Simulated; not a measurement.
# CH4FNO2Si: reading failed and doubtful runs

Aim: try 3 inputs for CH4FNO2Si as typed, read how each ends, and find what has to change.

The runs use an electronic-structure code, Gaussian basis; the settings change from run to run.

### 1 The relaxed structure

An earlier PBE0-D4 in a triple-zeta def2 set relaxation fixed the geometry.

SMILES `O[Si@@H]1N[C@H](F)O1`, 10 atoms, charge 0, spin multiplicity 1.

Atoms are counted from 1 here; the program's logs count them from 0.

Bond lengths: O1–Si2 1.621 Å, O1–H7 0.960 Å, Si2–N3 1.712 Å, Si2–O6 1.678 Å, Si2–H8 1.470 Å, N3–C4 1.426 Å, N3–H9 1.002 Å, C4–F5 1.371 Å, C4–O6 1.404 Å, C4–H10 1.094 Å. Angles: Si2–O1–H7 117.4°, O1–Si2–N3 120.1°, O1–Si2–O6 117.6°, O1–Si2–H8 104.1°, N3–Si2–O6 79.4°, N3–Si2–H8 119.7°, O6–Si2–H8 115.3°, Si2–N3–C4 89.2°, Si2–N3–H9 143.5°, C4–N3–H9 123.2°, N3–C4–F5 112.7°, N3–C4–O6 99.9°, N3–C4–H10 116.5°, F5–C4–O6 109.9°, F5–C4–H10 106.0°, O6–C4–H10 111.9°, Si2–O6–C4 91.4°.

Coordinates:

```mol
CH4FNO2Si
  3D, bonds by distance, orders not assigned

 10 10  0  0  0  0  0  0  0  0999 V2000
   -1.0566   -2.0116   -0.0163 O   0  0
    0.0545   -0.9130   -0.4479 Si  0  0
    0.6828    0.1748    0.7150 N   0  0
    0.1584    1.2607   -0.0461 C   0  0
   -0.7504    2.0084    0.6563 F   0  0
   -0.4946    0.5475   -1.0640 O   0  0
   -1.7653   -1.7197    0.5622 H   0  0
    0.9742   -1.6570   -1.3214 H   0  0
    1.3932    0.2868    1.4129 H   0  0
    0.8869    1.9718   -0.4478 H   0  0
  1  2  8  0
  2  3  8  0
  3  4  8  0
  4  5  8  0
  4  6  8  0
  1  7  8  0
  2  8  8  0
  3  9  8  0
  4 10  8  0
  2  6  8  0
M  END
```

### 2 Attempt 1

in.yaml

```yaml
crystal:
  periodic: [true, true, true]
  atoms:
    - {symbol: O, position_ang: [-1.056606, -2.011645, -0.016312]}
    - {symbol: Si, position_ang: [0.054529, -0.913008, -0.447910]}
    - {symbol: N, position_ang: [0.682754, 0.174844, 0.715033]}
    - {symbol: C, position_ang: [0.158423, 1.260673, -0.046116]}
    - {symbol: F, position_ang: [-0.750384, 2.008354, 0.656331]}
    - {symbol: O, position_ang: [-0.494626, 0.547514, -1.063966]}
    - {symbol: H, position_ang: [-1.765281, -1.719666, 0.562185]}
    - {symbol: H, position_ang: [0.974159, -1.656994, -1.321353]}
    - {symbol: H, position_ang: [1.393214, 0.286793, 1.412941]}
    - {symbol: H, position_ang: [0.886918, 1.971834, -0.447835]}
basis:
  gaussian: {orbitals: aug-cc-pVDZ}
hamiltonian: {xc: {name: PBE0-DH}}
output: {forces: true}
```

Command:

```
$ dft run in.yaml --threads 4 --pin off --events-out ev --progress --plain --max-ram 10444MiB
```

What it wrote:

```text
Error: YAML parse error: error: line 2 column 3: crystal: missing field `lattice` (a structure is typed as `lattice` and `atoms`, a molecule's as `atoms` in Å alone, or read from a run's directory, `checkpoint`)
 --> <input>:2:3
  |
1 | crystal:
2 |   periodic: [true, true, true]
  |   ^ crystal: missing field `lattice` (a structure is typed as `lattice` and `atoms`, a molecule's as `atoms` in Å alone, or read from a run's directory, `checkpoint`)
3 |   atoms:
4 |     - {symbol: O, position_ang: [-1.056606, -2.011645, -0.016312]}
  |
```

Wall time 0.05 s (4 threads of Arm Neoverse V2, shared host).

Diagnosis: Refused before any calculation. The molecule is marked periodic without a cell. To mend it, set periodic to false, or give a lattice.

### 3 Attempt 2

in.yaml

```yaml
crystal:
  periodic: [false, false, false]
  atoms:
    - {symbol: O, position_ang: [-1.024566, -1.997266, -0.042367]}
    - {symbol: Si, position_ang: [0.096483, -0.910838, -0.435152]}
    - {symbol: N, position_ang: [0.659209, 0.210195, 0.764739]}
    - {symbol: C, position_ang: [0.157289, 1.274460, -0.053492]}
    - {symbol: F, position_ang: [-0.767168, 2.028724, 0.669284]}
    - {symbol: O, position_ang: [-0.486634, 0.491751, -1.117865]}
    - {symbol: H, position_ang: [-1.762804, -1.753491, 0.515184]}
    - {symbol: H, position_ang: [0.941472, -1.730798, -1.337293]}
    - {symbol: H, position_ang: [1.364701, 0.281295, 1.375950]}
    - {symbol: H, position_ang: [0.918033, 1.994316, -0.436021]}
basis:
  gaussian: {orbitals: def2-TZVP}
hamiltonian: {xc: {name: HF}, dispersion: rvv10}
accuracy: high
output: {forces: true}
```

Launched as before.

What it wrote:

```text
Error: inconsistent input (hamiltonian.dispersion, hamiltonian.xc): `dispersion: rvv10` has no transferable b for PBE exchange — Sabatini et al. (2013) fitted b=6.3 to rPW86, and the PBE refits of Peng & Perdew (2017) are task-dependent (b=6.6 S22 / b=10.0 layered). Use `xc: {exchange: rpw86, correlation: pbe}` for the original rVV10 or `xc: r2scan` for the r²SCAN+rVV10 pairing
```

Wall time 0.05 s (4 threads of Arm Neoverse V2, shared host).

Diagnosis: Refused before any calculation. The dispersion term doesn't go with the functional. Its coordinates are also moved off the relaxed structure. Fix: leave the dispersion key out, or pick one that has parameters for this functional.

### 4 Attempt 3

in.yaml

```yaml
crystal:
  periodic: [false, false, false]
  atoms:
    - {symbol: O, position_ang: [-1.056606, -2.011645, -0.016312]}
    - {symbol: Si, position_ang: [0.054529, -0.913008, -0.447910]}
    - {symbol: N, position_ang: [0.682754, 0.174844, 0.715033]}
    - {symbol: C, position_ang: [0.158423, 1.260673, -0.046116]}
    - {symbol: F, position_ang: [-0.750384, 2.008354, 0.656331]}
    - {symbol: O, position_ang: [-0.494626, 0.547514, -1.063966]}
    - {symbol: H, position_ang: [-1.765281, -1.719666, 0.562185]}
    - {symbol: Xx, position_ang: [0.974159, -1.656994, -1.321353]}
    - {symbol: H, position_ang: [1.393214, 0.286793, 1.412941]}
    - {symbol: H, position_ang: [0.886918, 1.971834, -0.447835]}
basis:
  gaussian: {orbitals: 6-31G}
hamiltonian: {xc: {name: SPW92}}
```

Launched as before.

What it wrote:

```text
Error: YAML parse error: error: line 11 column 16: `Xx` is not an element symbol (H … Og, case-exact)
  --> <input>:11:16
   |
 9 |     - {symbol: O, position_ang: [-0.494626, 0.547514, -1.063966]}
10 |     - {symbol: H, position_ang: [-1.765281, -1.719666, 0.562185]}
11 |     - {symbol: Xx, position_ang: [0.974159, -1.656994, -1.321353]}
   |                ^ `Xx` is not an element symbol (H … Og, case-exact)
12 |     - {symbol: H, position_ang: [1.393214, 0.286793, 1.412941]}
13 |     - {symbol: H, position_ang: [0.886918, 1.971834, -0.447835]}
   |
```

Wall time 0.05 s (4 threads of Arm Neoverse V2, shared host).

Diagnosis: Refused before any calculation. An element symbol is wrong. To mend it, correct the symbol.

### 5 Summary

| attempt | level | ended | cause | time |
| --- | --- | --- | --- | --- |
| 1 | PBE0-DH/aug-cc-pVDZ | refused | the molecule is marked periodic without a cell | 0.05 s |
| 2 | HF/def2-TZVP | refused | the dispersion term doesn't go with the functional | 0.05 s |
| 3 | SPW92/6-31G | refused | an element symbol is wrong | 0.05 s |

**Reading.** 3 refused. A refusal costs next to no computing time.
